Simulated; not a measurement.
# SiNi: convergence and cost, part 2 of 2

This session on SiNi sets out to test the occupation rule and width.

DFT PBE, scalar-relativistic, plane waves, PAW.

## (12) Occupation rule and width: cold 0.05 eV

input.yaml reads:

```yaml
crystal:
  lattice:
    - [3.02662, 0.0, 0.0]
    - [0.0, 3.2735, 0.0]
    - [0.0, 0.0, 4.69776]
  atoms:
    - { symbol: Si, position: [0.5, 0.5, 0.8423] }
    - { symbol: Si, position: [0.0, 0.0, 0.1577] }
    - { symbol: Ni, position: [0.5, 0.5, 0.34422] }
    - { symbol: Ni, position: [0.0, 0.0, 0.65578] }
basis:
  ecutwfc: 420
kpoints:
  mp_grid: { grid: [14, 12, 10] }
hamiltonian:
  xc: pbe
scf:
  occupations: { method: cold, width: 0.05 }
output:
  forces: true
  stress: true
  eigenvalues: true
```

Run with:

```sh
$ dft run input.yaml --threads 1 --pin off --max-ram 2560MiB --backend cpu --events-out ev --progress --plain --runs-dir out
```

What it wrote, cut to the lines that bear on the results:

```text
Warning: RAYON_NUM_THREADS=1 ignored (pool sized by the plan → 1); use --threads N
[...]
Pseudopotentials: kind: paw
Pseudopotential: Si, paw, valence charge 4, recommended cutoff 420 eV (normal), Si.paw
Pseudopotential: Ni, paw, valence charge 18, recommended cutoff 420 eV (normal), Ni.paw
Functional definition: PBE
[...]
Crystal: 4 atoms, lattice volume = 46.544 Å³
Basis set: ecut = 420 eV, 915 PW (Γ), exchange–correlation on 48×48×64 points (8 copies of the dense FFT grid, shifted against one another)
Bands: 27, of which v1, the nominal top of the filled ones, is band 22 counted from 1 (21 counted from 0)
Symmetry: 8 space group operations
Space group: Pmmn (ITA 59), of the structure as read, at distance tolerance 3.6e-5 Å
k-points: 336 of 1680
[...]
SCF iter   1: F=—  HF=-12952.873440 eV  |F-HF|=—  |Δ(HF+E_count)|=         —  Δρ=4.88e-3  dr2=4.30e-3  ethr=1.77e-3  ⟨swp⟩=5.6  Hψ=38747  notcnv=0
[...]
SCF converged after 7 iterations
Stability not checked: this state was not tested for a lower state beside it, because cold or Methfessel-Paxton smearing, or corrected tetrahedra, fill the levels in a way that the test cannot read (fill_not_monotonic; see scf.lower_state_search)
Free energy (F): -12952.872195 eV
[...]
E sigma→0 (E₀):  -12952.872163 eV
Entropy (-TS):   -0.000094 eV (-0.024 meV/atom)
Fermi energy:    15.723091 eV
[...]
--- Forces (eV/Å), atoms counted from 1 ---
  atom   1  Si    -0.00000000    -0.00000000     0.10952716
  atom   2  Si     0.00000000     0.00000000    -0.10952716
  atom   3  Ni     0.00000000     0.00000000    -0.12494210
  atom   4  Ni    -0.00000000    -0.00000000     0.12494210
[...]
--- Stress (GPa, compression-positive) ---
        1.256153       0.000000       0.000000
        0.000000       0.792477       0.000000
        0.000000       0.000000       1.260059
  P = ⅓ Tr σ = 1.1029 GPa (11.029 kbar)
--- Band table (eV; the first three rows and the last of 336) ---
[... band rows left out ...]
[...]
```

It took 17 s on 1 thread of Arm Neoverse V2, shared host; peak memory 0.55 GiB.

Read-out: -3238.2180 eV/atom at zero smearing, pressure 1.10 GPa, largest force 0.125 eV/Å and no gap on the mesh.

## (13) Occupation rule and width set to cold 0.1 eV

input.yaml, as its differences from that of step 12:

```diff
@@ -17,3 +17,3 @@
 scf:
-  occupations: { method: cold, width: 0.05 }
+  occupations: { method: cold, width: 0.1 }
 output:
```

Run with:

```sh
$ dft run input.yaml --threads 1 --pin off --max-ram 2560MiB --backend cpu --events-out ev --progress --plain --runs-dir out
```

What it wrote, cut to the lines that bear on the results:

```text
[...]
SCF converged after 7 iterations
Stability not checked: this state was not tested for a lower state beside it, because cold or Methfessel-Paxton smearing, or corrected tetrahedra, fill the levels in a way that the test cannot read (fill_not_monotonic; see scf.lower_state_search)
Free energy (F): -12952.872279 eV
[...]
E sigma→0 (E₀):  -12952.872108 eV
Entropy (-TS):   -0.000513 eV (-0.128 meV/atom)
Fermi energy:    15.724212 eV
[...]
--- Forces (eV/Å), atoms counted from 1 ---
  atom   1  Si    -0.00000000    -0.00000000     0.10336249
  atom   2  Si     0.00000000     0.00000000    -0.10336249
  atom   3  Ni     0.00000000     0.00000000    -0.12572569
  atom   4  Ni    -0.00000000    -0.00000000     0.12572569
[...]
--- Stress (GPa, compression-positive) ---
        1.291748       0.000000       0.000000
        0.000000       0.785720       0.000000
        0.000000       0.000000       1.283486
  P = ⅓ Tr σ = 1.1203 GPa (11.203 kbar)
--- Band table (eV; the first three rows and the last of 336) ---
  k-point 0: bands = ["-88.2152", "-88.2065", "-48.7375", "-48.7117", "-48.6150", "-48.5799", "-48.5423", "-48.5136", "1.8767", "7.6116", "9.2452", "11.5915", "12.2011", "12.7555", "12.9041", "13.0343", "13.1459", "13.1573", "13.4225", "13.7891", "13.7944", "14.6342", "16.4672", [...]
[...]
```

Run time: 17 s. Hardware: 1 thread of Arm Neoverse V2, shared host; peak memory 0.55 GiB.

This run gives -3238.2180 eV/atom at zero smearing, pressure 1.12 GPa, largest force 0.126 eV/Å and no gap on the mesh.

## (14) Occupation rule and width set to tetrahedron

input.yaml, as its differences from that of step 13:

```diff
@@ -17,3 +17,3 @@
 scf:
-  occupations: { method: cold, width: 0.1 }
+  occupations: { method: tetrahedron }
 output:
```

Run with:

```sh
$ dft run input.yaml --threads 1 --pin off --max-ram 2560MiB --backend cpu --events-out ev --progress --plain --runs-dir out
```

What it wrote, cut to the lines that bear on the results:

```text
Warning: output.forces, output.stress, relax.cell or npt_langevin: where a Kohn–Sham band that disperses or a degenerate level is filled in part under the method tetrahedron, the forces or the stress that this run publishes need not agree with its energy (scf.occupations.method in the [...]
Warning: RAYON_NUM_THREADS=1 ignored (pool sized by the plan → 1); use --threads N
[...]
[... 4 set-up lines as earlier in the session ...]
[...]
Crystal: 4 atoms, lattice volume = 46.544 Å³
Basis set: ecut = 420 eV, 915 PW (Γ), exchange–correlation on 48×48×64 points (8 copies of the dense FFT grid, shifted against one another)
Bands: 27, of which v1, the nominal top of the filled ones, is band 22 counted from 1 (21 counted from 0)
[... 2 set-up lines as earlier in the session ...]
k-points: 336 of 1680
[...]
SCF iter   7: F=-12952.873473 eV  HF=-12952.873473 eV  |F-HF|=6.17e-9  |Δ(HF+E_count)|=   1.01e-6  Δρ=6.17e-6  dr2=1.72e-8  ethr=2.27e-10  ⟨swp⟩=5.0  Hψ=35492  notcnv=0
[...]
SCF converged after 7 iterations
Stability not checked: this state was not tested for a lower state beside it, because cold or Methfessel-Paxton smearing, or corrected tetrahedra, fill the levels in a way that the test cannot read (fill_not_monotonic; see scf.lower_state_search)
Free energy (F): -12952.873473 eV
[...]
E sigma→0 (E₀):  -12952.873473 eV
Entropy (-TS):   -0.000057 eV (-0.014 meV/atom)
Fermi energy:    15.741747 eV
[...]
--- Forces (eV/Å), atoms counted from 1 ---
  atom   1  Si    -0.00000000    -0.00000000     0.09265128
  atom   2  Si     0.00000000     0.00000000    -0.09265128
  atom   3  Ni     0.00000000     0.00000000    -0.12792426
  atom   4  Ni    -0.00000000    -0.00000000     0.12792426
[...]
--- Stress (GPa, compression-positive) ---
        0.677244       0.000000       0.000000
        0.000000       0.973180       0.000000
        0.000000       0.000000       1.364221
  P = ⅓ Tr σ = 1.0049 GPa (10.049 kbar)
--- Band table (eV; the first three rows and the last of 336) ---
[... band rows left out ...]
[...]
```

Run time: 18 s. Hardware: 1 thread of Arm Neoverse V2, shared host; peak memory 0.55 GiB.

Result: -3238.2184 eV/atom at zero smearing, pressure 1.00 GPa, largest force 0.128 eV/Å and no gap on the mesh. The log warns that forces and stress under tetrahedra may miss the energy's slope.

## (15) What the occupation rule and width changes

Energies are per atom, extrapolated to zero smearing, and count from the base run (14×12×10 mesh through Γ, Gaussian smearing of 0.1 eV). Pressure is positive in compression.

```
     rule, width (eV)  ΔE (meV/atom)  ΔF, free energy (meV/atom)  pressure (GPa)  largest change of a force component (eV/Å)  SCF cycles  CPU time
         Gaussian 0.1           0.00                        0.00            1.12                                       0.000           7      25 s
        Gaussian 0.02           0.02                        0.73            1.10                                       0.007           7      18 s
     Fermi–Dirac 0.02           0.01                        0.55            1.11                                       0.004           7      18 s
      Fermi–Dirac 0.1          -0.06                       -4.14            1.18                                       0.003           7      17 s
      Fermi–Dirac 0.5           30.3                        -145            4.90                                       0.224           7      19 s
Methfessel–Paxton 0.1          -0.01                        0.75            1.11                                       0.002           7      17 s
Methfessel–Paxton 0.2           0.01                        0.75            1.10                                       0.003           7      17 s
Methfessel–Paxton 0.3          -0.02                        0.73            1.09                                       0.006           7      17 s
Methfessel–Paxton 0.5          -0.04                        0.76            1.08                                       0.007           7      17 s
            cold 0.01           0.02                        0.77            1.08                                       0.006           6      17 s
            cold 0.05           0.01                        0.75            1.10                                       0.007           7      17 s
             cold 0.1           0.02                        0.73            1.12                                       0.001           7      17 s
          tetrahedron          -0.32                        0.43            1.00                                       0.010           7      18 s
```

Times: CPU seconds on a shared machine, a rough guide.

## (16) Outcome

This closing draws on all 2 parts.

| quantity | value |
| --- | --- |
| largest energy shift, occupation rule and width | 30.3 meV/atom at Fermi–Dirac 0.5 |

What this shows: Smearing shifts the free energy by as much as 145 meV/atom (Fermi–Dirac 0.5); extrapolating to zero width leaves 30.3 at most. For the widths that shift F most, the extrapolation takes out most of the shift. In a metal, forces and stress under tetrahedra need not match the slope of their energy. The final runs have no spin polarisation, so a magnetic state may lie lower.
